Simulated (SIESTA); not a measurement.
The system is CoMo.

```
CELL_PARAMETERS angstrom
2.69493 0.00000 0.00000
-1.34746 2.33388 0.00000
0.00000 0.00000 4.18362
ATOMIC_POSITIONS crystal
Mo 0.33333 0.66667 0.00000
Co 0.66667 0.33333 0.50000
```

The cell comes from a database or a generator and needn't be the stable form of this composition.

| Item | Value |
| --- | --- |
| Program | SIESTA 5.4.2 |
| Task | single point |
| Functional | PBEsol |
| Potentials or basis | PseudoDojo 0.4 standard (PBEsol files) |
| Basis | DZP (energy shift 0.003 Ry; two zetas on semicore shells) |
| Grid cutoff | 800 Ry |
| Energy shift | 0.003 Ry |
| k mesh | 11 × 11 × 7 |
| Occupations | fermi-dirac, width 0.05 eV |
| Spin | collinear spin, ferromagnetic start |
| Starting moments | [1.0, 2.0] μB |

On this cell: pressure -4.9 GPa; largest force under 0.003 eV/Å; net moment 0.52 μB per cell; site moments Mo -0.09; Co +0.60 μB; band gap on the k mesh none (metal or under the smearing width).

The same run follows on a disturbed copy (atoms moved at random, drawn with an rms of 0.05 Å):

```
Mo Co
1.0
     2.69493    0.00000    0.00000
    -1.34746    2.33388    0.00000
     0.00000    0.00000    4.18362
Mo Co
1 1
Direct
  0.33825 0.67769 0.99618
  0.64825 0.33124 0.49590
```

Problem. What does the disturbed cell give?

Solution. The energy (extrapolated to zero smearing) moves by +2.9 meV/atom; pressure -4.8 GPa; largest force 0.202 eV/Å; net moment 0.52 μB per cell; site moments Mo -0.09; Co +0.61 μB; band gap on the k mesh none (metal or under the smearing width).

Forces in eV/Å, atoms in the order of the input:
```
Mo  -0.167 -0.114 -0.010
Co   0.167  0.113  0.008
```

Stress tensor (GPa, compression positive):
```
-5.68 -0.90  0.02
-0.90 -4.49  0.00
 0.02  0.00 -4.31
```

Caveats: short orbitals over semicore shells can move pressures by several GPa; the basis of atomic orbitals isn't converged, which shifts pressures, moduli and gaps.

Cost: of two timed runs behind this (PBEsol single point; inputs of 2 atoms), the shorter took 4.3 min of wall time and the longer 5 min, on one thread of Arm Neoverse V1. Launch command: `siesta < CoMo.fdf > CoMo.out 2>&1`. The hosts were shared with other jobs, which can slow a run.
